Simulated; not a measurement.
# HfNi: moment against volume

Aim: scale the cell of HfNi and follow its moments, with and without spin polarisation. The runs shown use PAW.

Program: an electronic-structure code. Level of theory: DFT, PBEsol, PAW with the program's default frozen-core files, scalar-relativistic. These are calculated values, not measurements.

## Step 1: The starting structure

It takes space group Cmcm (No. 63, orthorhombic). Conventional cell: a = 3.202 Å, b = 9.834 Å, c = 4.035 Å, α = 90.00°, β = 90.00°, γ = 90.00°. Around Hf (site symmetry m2m) lie 7 Ni at 2.63 to 2.72 Å. Ni (site symmetry m2m) is surrounded by 2 Ni at 2.61 Å and 7 Hf at 2.63 to 2.72 Å.

As a file:

```cif
data_structure
_symmetry_space_group_name_H-M 'Cmcm'
_symmetry_Int_Tables_number 63
_cell_length_a 3.2019
_cell_length_b 9.8339
_cell_length_c 4.0349
_cell_angle_alpha 90.000
_cell_angle_beta 90.000
_cell_angle_gamma 90.000
_cell_volume 127.05
loop_
_atom_site_label
_atom_site_type_symbol
_atom_site_symmetry_multiplicity
_atom_site_Wyckoff_symbol
_atom_site_fract_x
_atom_site_fract_y
_atom_site_fract_z
_atom_site_occupancy
Hf1 Hf 4 c 0.50000 0.63899 0.75000 1
Ni1 Ni 4 c 0.50000 0.91575 0.75000 1
```

The file gives the conventional cell by its symmetry; the runs use the cell typed in the input.

Atoms are numbered in the order of the input: Hf1, Hf2, Ni3, Ni4.

## Step 2: Free moments from the typed start, PAW

Contents of input.yaml:

```yaml
crystal:
  lattice:
    - [1.60093006, -4.91694006, 0.0]
    - [1.60093006, 4.91694006, 0.0]
    - [0.0, 0.0, 4.03489344]
  atoms:
    - { symbol: Hf, position: [0.8610144, 0.1389856, 0.75], spin: 0.6 }
    - { symbol: Hf, position: [0.1389856, 0.8610144, 0.25], spin: 0.6 }
    - { symbol: Ni, position: [0.58425451, 0.41574549, 0.75], spin: 1.5 }
    - { symbol: Ni, position: [0.41574549, 0.58425451, 0.25], spin: 1.5 }
magnetization:
  spin_polarized: true
kpoints:
  mp_grid: { grid: [9, 9, 7] }
scf:
  occupations: { method: fermi_dirac, width: 0.08 }
  lower_state_search: "off"
hamiltonian:
  xc: pbesol
  pseudopotentials: { kind: paw }
output:
  forces: true
  stress: true
  eigenvalues: true
  populations: true
```

Run with:

```bash
$ dft run input.yaml --threads 2 --pin off --max-ram 6144MiB --backend cpu --events-out ev --progress --plain --runs-dir out
```

What it wrote (excerpt; [...] marks lines left out):

```text
[...]
Pseudopotentials: kind: paw
Pseudopotential: Hf, paw, valence charge 26, recommended cutoff 420 eV (normal)
Pseudopotential: Ni, paw, valence charge 18, recommended cutoff 420 eV (normal)
Functional definition: PBEsol
[...]
Crystal: 4 atoms, lattice volume = 63.523 Å³
Basis set: ecut = 420 eV, 1257 PW (Γ), exchange–correlation on 72×72×54 points (8 copies of the dense FFT grid, shifted against one another)
Bands: 56, of which v1, the nominal top of the filled ones, is band 44 counted from 1 (43 counted from 0)
Symmetry: 8 space group operations
Space group: Cmcm (ITA 63), of the structure as read, at distance tolerance 4.0e-5 Å
Magnetic group: BNS 63.457 (UNI 555), of the structure as read, at distance tolerance 4.0e-5 Å
k-points: 100 of 567
[...]
Starting moments: Σ|m| = 4.2 μB on 4 of 4 sites
[...]
WARN: the starting moments were not kept: the SCF closed with an absolute magnetisation of 1.5e-5 μB, where they sum to 4.2 μB in size (4 sites). That is at most 0.1 of that sum. Measured as dr2_m measures the in/out step, that magnetisation stands 3.6e-11 eV from none, at or under the [...]
Free energy (F): -42808.069505 eV
[...]
E sigma→0 (E₀):  -42808.042256 eV
Entropy (-TS):   -0.054499 eV (-13.625 meV/atom)
Fermi energy:    20.193220 eV
[...]
--- Forces (eV/Å), atoms counted from 1 ---
  atom   1  Hf     0.00000000     0.08939649     0.00000000
  atom   2  Hf    -0.00000000    -0.08939649     0.00000000
  atom   3  Ni     0.00000000     0.07713655    -0.00000000
  atom   4  Ni    -0.00000000    -0.07713655     0.00000000
[...]
--- Stress (GPa, compression-positive) ---
       -0.719239      -0.000000       0.000000
       -0.000000      -2.679772      -0.000000
        0.000000      -0.000000      -1.457524
  P = ⅓ Tr σ = -1.6188 GPa (-16.188 kbar)
--- Band table (eV; the first three rows and the last of 200) ---
[...]
--- Löwdin populations: 4 sites ---
  site symbol       q [e]    m [muB]
     0     Hf     26.0321    -0.0000
     1     Hf     26.0321    -0.0000
     2     Ni     17.6930     0.0000
     3     Ni     17.6930     0.0000
  spilling = 0.006248 (of n_electrons = 88.000000)
```

It took 51 s on 2 threads of Arm Neoverse V2, shared host; peak memory 0.72 GiB.

In short: total moment 0.00 μB; site moments Hf1 0.00, Hf2 0.00, Ni3 0.00, Ni4 0.00 μB; pressure -1.62 GPa; no gap.

## Step 3: No spin polarisation, PAW

Contents of input.yaml:

```yaml
crystal:
  lattice:
    - [1.60093006, -4.91694006, 0.0]
    - [1.60093006, 4.91694006, 0.0]
    - [0.0, 0.0, 4.03489344]
  atoms:
    - { symbol: Hf, position: [0.8610144, 0.1389856, 0.75] }
    - { symbol: Hf, position: [0.1389856, 0.8610144, 0.25] }
    - { symbol: Ni, position: [0.58425451, 0.41574549, 0.75] }
    - { symbol: Ni, position: [0.41574549, 0.58425451, 0.25] }
kpoints:
  mp_grid: { grid: [9, 9, 7] }
scf:
  occupations: { method: fermi_dirac, width: 0.08 }
  lower_state_search: "off"
hamiltonian:
  xc: pbesol
  pseudopotentials: { kind: paw }
output:
  forces: true
  stress: true
  eigenvalues: true
```

Run with:

```bash
$ dft run input.yaml --threads 2 --pin off --max-ram 6144MiB --backend cpu --events-out ev --progress --plain --runs-dir out
```

What it wrote (excerpt; [...] marks lines left out):

```text
[...]
[... 4 set-up lines as earlier in the session ...]
[...]
Crystal: 4 atoms, lattice volume = 63.523 Å³
Basis set: ecut = 420 eV, 1257 PW (Γ), exchange–correlation on 72×72×54 points (8 copies of the dense FFT grid, shifted against one another)
[...]
  atom   1  Hf     0.00000000     0.08936536     0.00000000
  atom   2  Hf    -0.00000000    -0.08936536     0.00000000
  atom   3  Ni     0.00000000     0.07715129    -0.00000000
  atom   4  Ni    -0.00000000    -0.07715129     0.00000000
[...]
--- Stress (GPa, compression-positive) ---
       -0.719246      -0.000000       0.000000
       -0.000000      -2.679746      -0.000000
        0.000000      -0.000000      -1.457470
  P = ⅓ Tr σ = -1.6188 GPa (-16.188 kbar)
--- Band table (eV; the first three rows and the last of 100) ---
[...]
```

Wall time 12 s (2 threads of Arm Neoverse V2, shared host); peak memory 0.54 GiB.

Read from it: pressure -1.62 GPa; no gap.

## Step 4: Volume scaled by 0.66, PAW

Contents of input.yaml:

```yaml
crystal:
  lattice:
    - [1.3938637955, -4.2809769805, 0.0]
    - [1.3938637955, 4.2809769805, 0.0]
    - [0.0, 0.0, 3.513015356]
  atoms:
    - { symbol: Hf, position: [0.8610144, 0.1389856, 0.75], spin: 0.6 }
    - { symbol: Hf, position: [0.1389856, 0.8610144, 0.25], spin: 0.6 }
    - { symbol: Ni, position: [0.58425451, 0.41574549, 0.75], spin: 1.5 }
    - { symbol: Ni, position: [0.41574549, 0.58425451, 0.25], spin: 1.5 }
magnetization:
  spin_polarized: true
kpoints:
  mp_grid: { grid: [9, 9, 7] }
scf:
  occupations: { method: fermi_dirac, width: 0.08 }
  lower_state_search: "off"
hamiltonian:
  xc: pbesol
  pseudopotentials: { kind: paw }
output:
  forces: true
  stress: true
  eigenvalues: true
  populations: true
```

Run with:

```bash
$ dft run input.yaml --threads 2 --pin off --max-ram 6144MiB --backend cpu --events-out ev --progress --plain --runs-dir out
```

What it wrote (excerpt; [...] marks lines left out):

```text
[...]
[... 4 set-up lines as earlier in the session ...]
[...]
Crystal: 4 atoms, lattice volume = 41.925 Å³
Basis set: ecut = 420 eV, 821 PW (Γ), exchange–correlation on 64×64×48 points (8 copies of the dense FFT grid, shifted against one another)
Bands: 56, of which v1, the nominal top of the filled ones, is band 44 counted from 1 (43 counted from 0)
[... 1 set-up line as earlier in the session ...]
[...]
WARN: the starting moments were not kept: the SCF closed with an absolute magnetisation of 4.7e-6 μB, where they sum to 4.2 μB in size (4 sites). That is at most 0.1 of that sum. Measured as dr2_m measures the in/out step, that magnetisation stands 3.5e-12 eV from none, at or under the [...]
  atom   3  Ni     0.00000000    -0.73653643     0.00000000
  atom   4  Ni     0.00000000     0.73653643     0.00000000
[...]
--- Stress (GPa, compression-positive) ---
      146.718425       0.000000       0.000000
        0.000000     152.785776       0.000000
        0.000000       0.000000     164.181595
  P = ⅓ Tr σ = 154.5619 GPa (1545.619 kbar)
--- Band table (eV; the first three rows and the last of 200) ---
[...]
--- Löwdin populations: 4 sites ---
  site symbol       q [e]    m [muB]
     0     Hf     26.3299     0.0000
     1     Hf     26.3299     0.0000
     2     Ni     17.5087     0.0000
     3     Ni     17.5087     0.0000
  spilling = 0.003667 (of n_electrons = 88.000000)
```

Wall time 34 s (2 threads of Arm Neoverse V2, shared host); peak memory 0.6 GiB.

In short: total moment 0.00 μB; site moments Hf1 0.00, Hf2 0.00, Ni3 0.00, Ni4 0.00 μB; pressure 154.56 GPa; no gap.

## Step 5: Volume scaled by 0.66, no spin polarisation, PAW

Contents of input.yaml:

```yaml
crystal:
  lattice:
    - [1.3938637955, -4.2809769805, 0.0]
    - [1.3938637955, 4.2809769805, 0.0]
    - [0.0, 0.0, 3.513015356]
  atoms:
    - { symbol: Hf, position: [0.8610144, 0.1389856, 0.75] }
    - { symbol: Hf, position: [0.1389856, 0.8610144, 0.25] }
    - { symbol: Ni, position: [0.58425451, 0.41574549, 0.75] }
    - { symbol: Ni, position: [0.41574549, 0.58425451, 0.25] }
kpoints:
  mp_grid: { grid: [9, 9, 7] }
scf:
  occupations: { method: fermi_dirac, width: 0.08 }
  lower_state_search: "off"
hamiltonian:
  xc: pbesol
  pseudopotentials: { kind: paw }
output:
  forces: true
  stress: true
  eigenvalues: true
  write_density: true
  write_potential: true
  elf: true
  volumetric_format: npy
```

Run with:

```bash
$ dft run input.yaml --threads 2 --pin off --max-ram 6144MiB --backend cpu --events-out ev --progress --plain --runs-dir out
```

What it wrote (excerpt; [...] marks lines left out):

```text
[...]
[... 4 set-up lines as earlier in the session ...]
[...]
Crystal: 4 atoms, lattice volume = 41.925 Å³
Basis set: ecut = 420 eV, 821 PW (Γ), exchange–correlation on 64×64×48 points (8 copies of the dense FFT grid, shifted against one another)
[...]
  atom   1  Hf     0.00000000     2.79653608     0.00000000
  atom   2  Hf     0.00000000    -2.79653608     0.00000000
  atom   3  Ni     0.00000000    -0.73658512     0.00000000
  atom   4  Ni     0.00000000     0.73658512     0.00000000
[...]
--- Stress (GPa, compression-positive) ---
      146.718895       0.000000       0.000000
        0.000000     152.786236       0.000000
        0.000000       0.000000     164.181838
  P = ⅓ Tr σ = 154.5623 GPa (1545.623 kbar)
--- Band table (eV; the first three rows and the last of 100) ---
[...]
```

It took 13 s on 2 threads of Arm Neoverse V2, shared host; peak memory 0.47 GiB.

Read from it: pressure 154.56 GPa; no gap.

The fields are shown in the conventional cell of this run's space group, carried over from its grid by interpolation.

Density in a lattice plane of the grid's cell (edges 8.56 and 3.51 Å, at 0.000 of the third edge), which holds Hf and Ni.

Ten even steps from ' ' (0.22 e/Å³) to '@' (50.62 e/Å³):
```
    ..::::        ..::..                        
    ::**++..      ==@@--                        
    ..::::        ..::..                        
                                                
                          ..::..        ::::..  
                          --@@==      ..++**::  
                          ..::..        ::::..  
                                                
```
Columns run along the first of these edges and rows up along the second, over one cell in 24 and 8 even steps from the bottom left corner. Atoms in the plane (fractional): Hf at (0.14, 0.75), Hf at (0.86, 0.25), Ni at (0.42, 0.75), Ni at (0.58, 0.25).

ELF in the same plane.

Values, 6 rows by 12 columns:
```
0.19 0.79 0.84 0.27 0.26 0.52 0.23 0.36 0.21 0.32 0.35 0.38
0.19 0.79 0.84 0.27 0.26 0.52 0.23 0.36 0.21 0.32 0.35 0.38
0.19 0.20 0.32 0.18 0.44 0.25 0.30 0.25 0.44 0.18 0.32 0.20
0.19 0.38 0.35 0.32 0.21 0.36 0.23 0.52 0.26 0.27 0.84 0.79
0.19 0.38 0.35 0.32 0.21 0.36 0.23 0.52 0.26 0.27 0.84 0.79
0.19 0.20 0.32 0.18 0.44 0.25 0.30 0.25 0.44 0.18 0.32 0.20
```
Columns run along the first of these edges and rows up along the second, over one cell in 12 and 6 even steps from the bottom left corner. Atoms in the plane (fractional): Hf at (0.14, 0.75), Hf at (0.86, 0.25), Ni at (0.42, 0.75), Ni at (0.58, 0.25).

Both are smooth fields of the valence electrons: close to the nuclei they are not physical.

The highest ELF values outside the cores: 0.50 beside Ni, off the lines to its neighbours, 1.4 Å from Ni; 0.46 between the atoms, 1.6 Å from Ni.

## Step 6: Volume scaled by 0.66, start moments a quarter as large, PAW

Contents of input.yaml:

```yaml
crystal:
  lattice:
    - [1.3938637955, -4.2809769805, 0.0]
    - [1.3938637955, 4.2809769805, 0.0]
    - [0.0, 0.0, 3.513015356]
  atoms:
    - { symbol: Hf, position: [0.8610144, 0.1389856, 0.75], spin: 0.15 }
    - { symbol: Hf, position: [0.1389856, 0.8610144, 0.25], spin: 0.15 }
    - { symbol: Ni, position: [0.58425451, 0.41574549, 0.75], spin: 0.375 }
    - { symbol: Ni, position: [0.41574549, 0.58425451, 0.25], spin: 0.375 }
magnetization:
  spin_polarized: true
kpoints:
  mp_grid: { grid: [9, 9, 7] }
scf:
  occupations: { method: fermi_dirac, width: 0.08 }
  lower_state_search: "off"
hamiltonian:
  xc: pbesol
  pseudopotentials: { kind: paw }
output:
  forces: true
  stress: true
  eigenvalues: true
```

Run with:

```bash
$ dft run input.yaml --threads 2 --pin off --max-ram 6144MiB --backend cpu --events-out ev --progress --plain --runs-dir out
```

What it wrote (excerpt; [...] marks lines left out):

```text
[...]
[... 4 set-up lines as earlier in the session ...]
[...]
Crystal: 4 atoms, lattice volume = 41.925 Å³
Basis set: ecut = 420 eV, 821 PW (Γ), exchange–correlation on 64×64×48 points (8 copies of the dense FFT grid, shifted against one another)
Bands: 54, of which v1, the nominal top of the filled ones, is band 44 counted from 1 (43 counted from 0)
[... 1 set-up line as earlier in the session ...]
[...]
WARN: the starting moments were not kept: the SCF closed with an absolute magnetisation of 6.1e-6 μB, where they sum to 1.05 μB in size (4 sites). That is at most 0.1 of that sum. Measured as dr2_m measures the in/out step, that magnetisation stands 8.3e-12 eV from none, at or under the [...]
E sigma→0 (E₀):  -42800.855462 eV
Entropy (-TS):   -0.046261 eV (-11.565 meV/atom)
Fermi energy:    32.074288 eV
[...]
--- Forces (eV/Å), atoms counted from 1 ---
  atom   1  Hf     0.00000000     2.79645710     0.00000000
  atom   2  Hf     0.00000000    -2.79645710     0.00000000
  atom   3  Ni     0.00000000    -0.73653447     0.00000000
  atom   4  Ni     0.00000000     0.73653447     0.00000000
[...]
--- Stress (GPa, compression-positive) ---
      146.718411       0.000000       0.000000
        0.000000     152.785766       0.000000
        0.000000       0.000000     164.181584
  P = ⅓ Tr σ = 154.5619 GPa (1545.619 kbar)
--- Band table (eV; the first three rows and the last of 200) ---
[...]
```

It took 27 s on 2 threads of Arm Neoverse V2, shared host; peak memory 0.58 GiB.

Read from it: total moment 0.00 μB; site moments Hf1 0.00, Hf2 0.00, Ni3 0.00, Ni4 0.00 μB; pressure 154.56 GPa; no gap.

## Step 7: Volume scaled by 0.74, PAW

Contents of input.yaml:

```yaml
crystal:
  lattice:
    - [1.4480479146, -4.4473927862, 0.0]
    - [1.4480479146, 4.4473927862, 0.0]
    - [0.0, 0.0, 3.6495779406]
  atoms:
    - { symbol: Hf, position: [0.8610144, 0.1389856, 0.75], spin: 0.6 }
    - { symbol: Hf, position: [0.1389856, 0.8610144, 0.25], spin: 0.6 }
    - { symbol: Ni, position: [0.58425451, 0.41574549, 0.75], spin: 1.5 }
    - { symbol: Ni, position: [0.41574549, 0.58425451, 0.25], spin: 1.5 }
magnetization:
  spin_polarized: true
kpoints:
  mp_grid: { grid: [9, 9, 7] }
scf:
  occupations: { method: fermi_dirac, width: 0.08 }
  lower_state_search: "off"
hamiltonian:
  xc: pbesol
  pseudopotentials: { kind: paw }
output:
  forces: true
  stress: true
  eigenvalues: true
  populations: true
```

Run with:

```bash
$ dft run input.yaml --threads 2 --pin off --max-ram 6144MiB --backend cpu --events-out ev --progress --plain --runs-dir out
```

What it wrote (excerpt; [...] marks lines left out):

```text
[...]
[... 4 set-up lines as earlier in the session ...]
[...]
Crystal: 4 atoms, lattice volume = 47.007 Å³
Basis set: ecut = 420 eV, 915 PW (Γ), exchange–correlation on 64×64×50 points (8 copies of the dense FFT grid, shifted against one another)
Bands: 56, of which v1, the nominal top of the filled ones, is band 44 counted from 1 (43 counted from 0)
[... 1 set-up line as earlier in the session ...]
[...]
WARN: the starting moments were not kept: the SCF closed with an absolute magnetisation of 5.1e-6 μB, where they sum to 4.2 μB in size (4 sites). That is at most 0.1 of that sum. Measured as dr2_m measures the in/out step, that magnetisation stands 3.8e-12 eV from none, at or under the [...]
  atom   3  Ni     0.00000000    -0.43603099     0.00000000
  atom   4  Ni     0.00000000     0.43603099     0.00000000
[...]
--- Stress (GPa, compression-positive) ---
       84.296617       0.000000       0.000000
        0.000000      87.183431       0.000000
        0.000000       0.000000      93.513522
  P = ⅓ Tr σ = 88.3312 GPa (883.312 kbar)
--- Band table (eV; the first three rows and the last of 200) ---
[...]
--- Löwdin populations: 4 sites ---
  site symbol       q [e]    m [muB]
     0     Hf     26.2450    -0.0000
     1     Hf     26.2450    -0.0000
     2     Ni     17.5663     0.0000
     3     Ni     17.5663     0.0000
  spilling = 0.004290 (of n_electrons = 88.000000)
```

Run time: 38 s. Hardware: 2 threads of Arm Neoverse V2, shared host; peak memory 0.63 GiB.

Read from it: total moment 0.00 μB; site moments Hf1 0.00, Hf2 0.00, Ni3 0.00, Ni4 0.00 μB; pressure 88.33 GPa; no gap.

## Step 8: Volume scaled by 0.74, no spin polarisation, PAW

Contents of input.yaml:

```yaml
crystal:
  lattice:
    - [1.4480479146, -4.4473927862, 0.0]
    - [1.4480479146, 4.4473927862, 0.0]
    - [0.0, 0.0, 3.6495779406]
  atoms:
    - { symbol: Hf, position: [0.8610144, 0.1389856, 0.75] }
    - { symbol: Hf, position: [0.1389856, 0.8610144, 0.25] }
    - { symbol: Ni, position: [0.58425451, 0.41574549, 0.75] }
    - { symbol: Ni, position: [0.41574549, 0.58425451, 0.25] }
kpoints:
  mp_grid: { grid: [9, 9, 7] }
scf:
  occupations: { method: fermi_dirac, width: 0.08 }
  lower_state_search: "off"
hamiltonian:
  xc: pbesol
  pseudopotentials: { kind: paw }
output:
  forces: true
  stress: true
  eigenvalues: true
  write_density: true
  write_potential: true
  elf: true
  volumetric_format: npy
```

Run with:

```bash
$ dft run input.yaml --threads 2 --pin off --max-ram 6144MiB --backend cpu --events-out ev --progress --plain --runs-dir out
```

What it wrote (excerpt; [...] marks lines left out):

```text
[...]
[... 4 set-up lines as earlier in the session ...]
[...]
Crystal: 4 atoms, lattice volume = 47.007 Å³
Basis set: ecut = 420 eV, 915 PW (Γ), exchange–correlation on 64×64×50 points (8 copies of the dense FFT grid, shifted against one another)
[...]
  atom   1  Hf     0.00000000     1.65039737     0.00000000
  atom   2  Hf     0.00000000    -1.65039737     0.00000000
  atom   3  Ni     0.00000000    -0.43601079     0.00000000
  atom   4  Ni     0.00000000     0.43601079     0.00000000
[...]
--- Stress (GPa, compression-positive) ---
       84.296472       0.000000       0.000000
        0.000000      87.183243       0.000000
        0.000000       0.000000      93.513401
  P = ⅓ Tr σ = 88.3310 GPa (883.310 kbar)
--- Band table (eV; the first three rows and the last of 100) ---
[...]
```

Wall time 12 s (2 threads of Arm Neoverse V2, shared host); peak memory 0.49 GiB.

Read from it: pressure 88.33 GPa; no gap.

The fields are shown in the conventional cell of this run's space group, carried over from its grid by interpolation.

Density in a lattice plane of the grid's cell (edges 8.89 and 3.65 Å, at 0.000 of the third edge), which holds Hf and Ni.

Ten even steps from ' ' (0.19 e/Å³) to '@' (52.40 e/Å³):
```
      ::::          ::                          
    ::++==..      --@@--                        
      ::::          ::                          
                                                
                            ::          ::::    
                          --@@--      ..==++::  
                            ::          ::::    
                                                
```
Columns run along the first of these edges and rows up along the second, over one cell in 24 and 8 even steps from the bottom left corner. Atoms in the plane (fractional): Hf at (0.14, 0.75), Hf at (0.86, 0.25), Ni at (0.42, 0.75), Ni at (0.58, 0.25).

ELF in the same plane.

Ten even steps from ' ' (0.13) to '@' (0.83):
```
  ..##@@@@**..--..::--::..--==--::::::......::::
  ==@@@@@@%%::::..==%%==..--::      ::========--
  ..##@@@@**..--..::--::..--==--::::::......::::
..    ::::  ..++==::....::....::==++..  ::::    
  ::::......::::::--==--..::--::..--..**@@@@##..
  --========::      ::--..==%%==..::::%%@@@@@@==
  ::::......::::::--==--..::--::..--..**@@@@##..
..    ::::  ..++==::....::....::==++..  ::::    
```
Columns run along the first of these edges and rows up along the second, over one cell in 24 and 8 even steps from the bottom left corner. Atoms in the plane (fractional): Hf at (0.14, 0.75), Hf at (0.86, 0.25), Ni at (0.42, 0.75), Ni at (0.58, 0.25).

Both are smooth fields of the valence electrons: close to the nuclei they are not physical.

Maxima of ELF outside the ion cores: 0.54 beside Ni, off the lines to its neighbours, 1.3 Å from Ni; 0.46 between the atoms, 1.6 Å from Ni.

(Part 1 of 4 ends here.)
